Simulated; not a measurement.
**YbB6 (Pm-3m): relaxation of cell and ions from a Python script**

Aim: a relaxation of cell and ions, for YbB6 (Pm-3m), run from a script.

The COD entry's cell or inner coordinates are ideal or old and differ from later refinements, so a difference from it is no clean test against experiment.

All numbers are computed with an electronic-structure code through its Python package. Level of theory: DFT PBEsol, plane waves, PAW.

**Experimental background.**

Q: How large is the band gap?
A: Photoemission at 30 K on a potassium-dosed (110) facet of an Al-flux crystal gives 0.32 eV at X, from non-parabolic fits by eye; both bands shift rigidly on dosing, so the source takes this as the bulk gap [2]. On (001) cleaves, the valence band top lies about 250 meV below the Fermi level in one sample (18 K), and the conduction band bottom about 80 meV below it in another (20 K); allowing for their different chemical potentials, the source puts the bulk gap at probably 0.1 eV or so [1]. Joining edges from two samples, with poor kz resolution for the conduction band, may explain part of the disagreement.

Q: What are the band edges like at X?
A: With s-polarized light at 30 K, the valence band maximum is found 0.35 eV below the Fermi level [2]. Two-band k·p fits with a gap of 0.3 eV give masses of 0.12 mₑ for the valence band and, after dosing, 0.1 mₑ for the conduction band [2].

Q: Where are the 4f states, and what is the ytterbium valence?
A: The 4f peaks lie about 1 and 2.3 eV below the Fermi level at 6 K [1], and at 1.05 and 2.3 eV at 30 K [2]. These are energies of the ionized 4f¹³ final state, so ground-state f eigenvalues need not match them. X-ray absorption under pressure shows the Yb²⁺ L₃ peak at 8939.8 eV and no visible Yb³⁺ peak, which points to mainly divalent ytterbium [3].

Q: What does pressure do?
A: Four-probe resistance of an Al-flux crystal indicates a change from insulator to metal near 10 GPa and back to an insulator near 15 GPa [3].

Q: What is the lattice parameter?
A: An experimental value quoted from earlier work is 4.1792 Å [2]. This is unusually large; most reported values are smaller by roughly 0.03 Å.

Sources

[1] "Angle-resolved Photoemission Spectroscopy Study on the Surface States of the Correlated Topological Insulator YbB6" (2014, arXiv:1404.6217)
[2] "Electronic structure of YbB$_{6}$: Is it a Topological Insulator or not?" (2015, arXiv:1508.07212)
[3] "Pressure-induced quantum phase transitions in topological insulator YbB6" (2015, arXiv:1501.03901)

The runs below aren't set against these values.

## (1) The system

It takes space group Pm-3m (No. 221, cubic). The conventional cell has a = 4.144 Å, b = 4.144 Å, c = 4.144 Å, α = 90.00°, β = 90.00°, γ = 90.00°. Around Yb (site symmetry m-3m) lie 24 B at 3.05 Å. B (site symmetry 4mm) has 5 B at 1.72 Å as nearest neighbours.

The script holds or builds the structure itself.

## (2) Script

File run_vcrelax.py:

```python
"""Variable-cell relaxation of YbB6."""

import warnings

import dft as az
import matplotlib.pyplot as plt
import numpy as np

def edges_and_angles(cell):
    cell = np.asarray(cell)
    a, b, c = np.linalg.norm(cell, axis=1)
    cosines = cell[1] @ cell[2] / (b * c), cell[0] @ cell[2] / (a * c), cell[0] @ cell[1] / (a * b)
    return (a, b, c, *np.degrees(np.arccos(cosines)))

warnings.simplefilter("ignore", az.DeckWarning)

xtal = (
    az.Lattice.of((4.1444, 0.0, 0.0), (0.0, 4.1444, 0.0), (0.0, 0.0, 4.1444))
    .atom("Yb", (0.0, 0.0, 0.0))
    .atom("B", (0.207, 0.5, 0.5))
    .atom("B", (0.5, 0.207, 0.5))
    .atom("B", (0.793, 0.5, 0.5))
    .atom("B", (0.5, 0.793, 0.5))
    .atom("B", (0.5, 0.5, 0.207))
    .atom("B", (0.5, 0.5, 0.793))
)

# every cell quantity that the symmetry leaves free
calculation = (
    xtal.calculation()
    .functional("pbesol")
    .pseudopotentials("paw")
    .basis(16 * az.Ha, density_ratio=6)
    .kpoints(mesh=(7, 7, 7))
    .occupations("fermi_dirac", width=0.1)
    .relax(force_tolerance=0.05, cell=True, stress_tolerance=0.01)
    .density_of_states(energy_step=0.1, method="smearing", broadening_width=0.15, projected=True)
    .stress()
)
steps = []


def collect(event):
    if event["event"] == "relax_step":
        steps.append(event["data"])


result = calculation.session().plan().execute(on_event=collect)
rep = result.report
print("step   energy (eV)     max comp. (eV/A)   P (GPa)  SCF")
for s in steps:
    print(f"{s['step']:4d} {s['lagrangian_ev']:15.5f} {s['allowed_force_max_ev_ang']:12.4f} {s['pressure_gpa']:10.3f} {s['n_scf']:5d}")

first, last = steps[0], steps[-1]
symbols = [site.symbol for site in result.lattice.sites]
print(f"energy gained {first['lagrangian_ev'] - last['lagrangian_ev']:.4f} eV in {len(steps) - 1} steps")
for label, vectors in (("before", first["cell_ang"]), ("after", result.lattice.cell_ang)):
    print(label, "a b c (A) {:.4f} {:.4f} {:.4f}  angles {:.2f} {:.2f} {:.2f}".format(*edges_and_angles(vectors)), f" V = {abs(np.linalg.det(vectors)):.3f} A^3")
print("final stress xx yy zz (GPa, compression positive):", np.round(np.diag(rep["stress_gpa"]), 3) + 0.0)

fig, (top, bottom) = plt.subplots(2, 1, sharex=True, figsize=(4.5, 4))
top.plot([s["lagrangian_ev"] - last["lagrangian_ev"] for s in steps], "o-")
top.set_ylabel("E - E(final) (eV)")
bottom.semilogy([max(s["allowed_force_max_ev_ang"], 1e-6) for s in steps], "s-")
bottom.set(xlabel="step", ylabel="largest force (eV/A)")
fig.tight_layout()
fig.savefig("relax.png", dpi=100)

print("atom   start x y z (A)              end x y z (A)")
for symbol, a, b in zip(symbols, first["positions_ang"], last["positions_ang"]):
    print(f"{symbol:3s}", " ".join(f"{v:8.4f}" for v in a), "  ", " ".join(f"{v:8.4f}" for v in b))

print("relaxed fractional positions")
for site in result.lattice.sites:
    print(f"  {site.symbol:2s}", " ".join(f"{v % 1:8.5f}" for v in np.round(site.position_frac, 5)))

for key in ("converged", "n_iterations", "n_electrons", "n_kpoints", "n_pw", "n_symmetry_ops", "free_energy_ev", "fermi_energy_ev"):
    print(f"{key:18s} {rep[key]}")

dos = result.density_of_states()
energy = np.asarray(dos.energies_ev) - dos.fermi_ev
projected = result.projected_density_of_states()
# electrons in each projected shell, from the curves below the Fermi level
step = energy[1] - energy[0]
for index, site in enumerate(projected.sites):
    for shell in site.shells:
        curve = sum(np.sum(part.g_bin_mean_per_ev, axis=0) for part in shell.curves)
        print(f"site {index} {site.species:2s} {shell.label:3s} filled {curve[energy <= 0].sum() * step:7.3f}  at E_F {np.interp(0, energy, curve):7.3f} /eV")

# principal values and the von Mises stress of the deviator
principal = np.linalg.eigvalsh(np.array(rep["stress_gpa"]))
mises = np.sqrt(0.5 * sum((principal[i] - principal[i - 1]) ** 2 for i in range(3)))
print("principal stresses (GPa, compression positive):", np.round(principal, 3))
print(f"mean {principal.mean():.3f} GPa, von Mises {mises:.3f} GPa, PV = {principal.mean() * rep['setup']['cell_volume_ang3'] / 160.21766:.4f} eV")
```

## (3) The calls as engine input

The engine receives this input:

```yaml
crystal:
  lattice:
    - [4.1444, 0.0, 0.0]
    - [0.0, 4.1444, 0.0]
    - [0.0, 0.0, 4.1444]
  atoms:
    - { symbol: Yb, position: [0.0, 0.0, 0.0] }
    - { symbol: B, position: [0.207, 0.5, 0.5] }
    - { symbol: B, position: [0.5, 0.207, 0.5] }
    - { symbol: B, position: [0.793, 0.5, 0.5] }
    - { symbol: B, position: [0.5, 0.793, 0.5] }
    - { symbol: B, position: [0.5, 0.5, 0.207] }
    - { symbol: B, position: [0.5, 0.5, 0.793] }
basis:
  ecutwfc: 435.382179935808
  ecutrho_ratio: 6
kpoints:
  mp_grid:
    grid: [7, 7, 7]
hamiltonian:
  xc: pbesol
  pseudopotentials:
    kind: paw
scf:
  occupations:
    method: fermi_dirac
    width: 0.1
relax:
  f_tol: 0.05
  cell:
    stress_tol: 0.01
output:
  dos:
    de: 0.1
    method:
      smearing:
        sigma: 0.15
    projected: true
  stress: true
```

## (4) Launch

Launch:

```console
> python run_vcrelax.py
```

What it wrote:

```text
step   energy (eV)     max comp. (eV/A)   P (GPa)  SCF
   1    -14595.18673       1.6290     -2.919     8
   2    -14595.32990       0.7483      0.302     7
   3    -14595.35450       0.0042      0.697     6
   4    -14595.35484       0.0055      0.035     6
   5    -14595.35483       0.0002      0.001     6
   6    -14595.35277       0.0006     -0.046     7
   7    -14595.35279       0.0000     -0.000     6
   8    -14595.35279       0.0000     -0.000     7
energy gained 0.1661 eV in 7 steps
before a b c (A) 4.1444 4.1444 4.1444  angles 90.00 90.00 90.00  V = 71.184 A^3
after a b c (A) 4.0967 4.0967 4.0967  angles 90.00 90.00 90.00  V = 68.754 A^3
final stress xx yy zz (GPa, compression positive): [0. 0. 0.]
atom   start x y z (A)              end x y z (A)
Yb    0.0000   0.0000   0.0000      0.0000  -0.0000  -0.0000
B     0.8579   2.0722   2.0722      0.8201   2.0483   2.0483
B     2.0722   0.8579   2.0722      2.0483   0.8201   2.0483
B     3.2865   2.0722   2.0722      3.2766   2.0483   2.0483
B     2.0722   3.2865   2.0722      2.0483   3.2766   2.0483
B     2.0722   2.0722   0.8579      2.0483   2.0483   0.8201
B     2.0722   2.0722   3.2865      2.0483   2.0483   3.2766
relaxed fractional positions
  Yb  0.00000  0.00000  0.00000
  B   0.20019  0.50000  0.50000
  B   0.50000  0.20019  0.50000
  B   0.79981  0.50000  0.50000
  B   0.50000  0.79981  0.50000
  B   0.50000  0.50000  0.20019
  B   0.50000  0.50000  0.79981
converged          True
n_iterations       7
n_electrons        42.0
n_kpoints          20
n_pw               1365
n_symmetry_ops     48
free_energy_ev     -14595.352793130216
fermi_energy_ev    11.572172050474201
site 0 Yb 5S  filled   1.965  at E_F   0.000 /eV
site 0 Yb 6S  filled   0.163  at E_F   0.002 /eV
site 0 Yb 5P  filled   5.981  at E_F   0.000 /eV
site 0 Yb 5D  filled   1.383  at E_F   0.137 /eV
site 0 Yb 4F  filled  13.862  at E_F   0.304 /eV
site 1 B  2S  filled   0.601  at E_F   0.001 /eV
site 1 B  2P  filled   2.512  at E_F   0.039 /eV
site 2 B  2S  filled   0.601  at E_F   0.001 /eV
site 2 B  2P  filled   2.512  at E_F   0.039 /eV
site 3 B  2S  filled   0.601  at E_F   0.001 /eV
site 3 B  2P  filled   2.512  at E_F   0.039 /eV
site 4 B  2S  filled   0.601  at E_F   0.001 /eV
site 4 B  2P  filled   2.512  at E_F   0.039 /eV
site 5 B  2S  filled   0.601  at E_F   0.001 /eV
site 5 B  2P  filled   2.512  at E_F   0.039 /eV
site 6 B  2S  filled   0.601  at E_F   0.001 /eV
site 6 B  2P  filled   2.512  at E_F   0.039 /eV
principal stresses (GPa, compression positive): [-0. -0. -0.]
mean -0.000 GPa, von Mises 0.000 GPa, PV = -0.0002 eV
```

Run time: 26 s. Hardware: 1 thread of Arm Neoverse V1, shared host; peak memory 0.49 GiB.

Lines on the test bed's own set-up are left out of the output.

## (5) What the engine kept of the run

The report of the run holds:

```tsv
item	value
SCF cycles in all	53
k-points solved	20
plane waves	1365
bands	28
valence electrons	42
free energy (eV)	-14595.35279
Fermi level (eV)	11.572
lowest empty less highest filled level on the mesh, by band count (eV)	0.139
pressure (GPa; positive when compressed)	0.00
```

## (6) Path of the relaxation

Step by step:

```
step  E - E(step 1) (eV/cell)  largest force component (eV/Å)  pressure (GPa)  volume (Å³)
   1                   0.0000                          1.6290           -2.92        71.18
   2                  -0.1432                          0.7483            0.30        69.01
   3                  -0.1678                          0.0042            0.70        68.48
   4                  -0.1681                          0.0055            0.04        68.76
   5                  -0.1681                          0.0002            0.00        68.77
   6                  -0.1660                          0.0006           -0.05        68.77
   7                  -0.1661                          0.0000            0.00        68.75
   8                  -0.1661                          0.0000            0.00        68.75
```

Step 1 is the start. Steps 6, 8 each repeat the geometry before them on a plane-wave basis chosen anew, so the energy can jump there without any move.

|  | before | after | change |
| --- | --- | --- | --- |
| a (Å) | 4.144 | 4.097 | -1.2 % |
| b (Å) | 4.144 | 4.097 | -1.2 % |
| c (Å) | 4.144 | 4.097 | -1.2 % |
| volume (Å³/atom) | 10.17 | 9.82 | -3.4 % |
| shortest distance (Å) | 1.716 | 1.640 | -4.4 % |
| space group (0.01 Å) | Pm-3m | Pm-3m | same |

Forces and stress were held to the start's 48 operations: a distortion of lower symmetry was not tested.

## (7) Density of states

From dos.tsv among the run's results, states per cell in windows of 2 eV from the Fermi level (on a coarse mesh the curve is spiky, and it ends where the bands solved end):

```tsv
from	to	states
-10	-8	3.77
-8	-6	2.78
-6	-4	3.77
-4	-2	6.11
-2	0	15.49
0	2	1.28
2	4	3.93
4	6	7.44
6	8	1.24
```

## (8) Outcome

| quantity | value |
| --- | --- |
| free energy | -14595.3528 eV (-2085.0504 eV/atom) |
| moves of the relaxation | 5 |
| energy gained (ahead of the last change of basis) | 23.7 meV/atom |
| last largest force component | 0.0000 eV/Å |
| relaxed conventional cell | a = 4.097 Å, b = 4.097 Å, c = 4.097 Å, α = 90.00°, β = 90.00°, γ = 90.00° |
| space group at the end | Pm-3m |

What this shows: The volume shrank by 3.4 % over 5 moves, and the space group stayed Pm-3m. Reading the output:
- Semilocal functionals put the nearly full 4f shell of Yb too close to the Fermi level.
- Along an axis with an odd division the mesh misses the point at one half; a gap read on a finite mesh is an upper bound on this functional's gap.
- The zero of the levels is a convention of the potentials, so an absolute Fermi energy is no work function.
- Projections exist only for the shells that the potentials hold, some of them semicore, and samples at single energies can miss narrow peaks.
- Energies along a relaxation are free energies. Rows at an unchanged volume are solved on a plane-wave basis chosen afresh for that cell, so the energy jumps there and such rows are no steps of the walk.
- Of the deposited cell: the entry's cell lengths or inner coordinates differ somewhat from later room-temperature determinations.
- The computed bands are complete only to about 4.8 eV above the Fermi level; beyond that the density of states is undercounted.
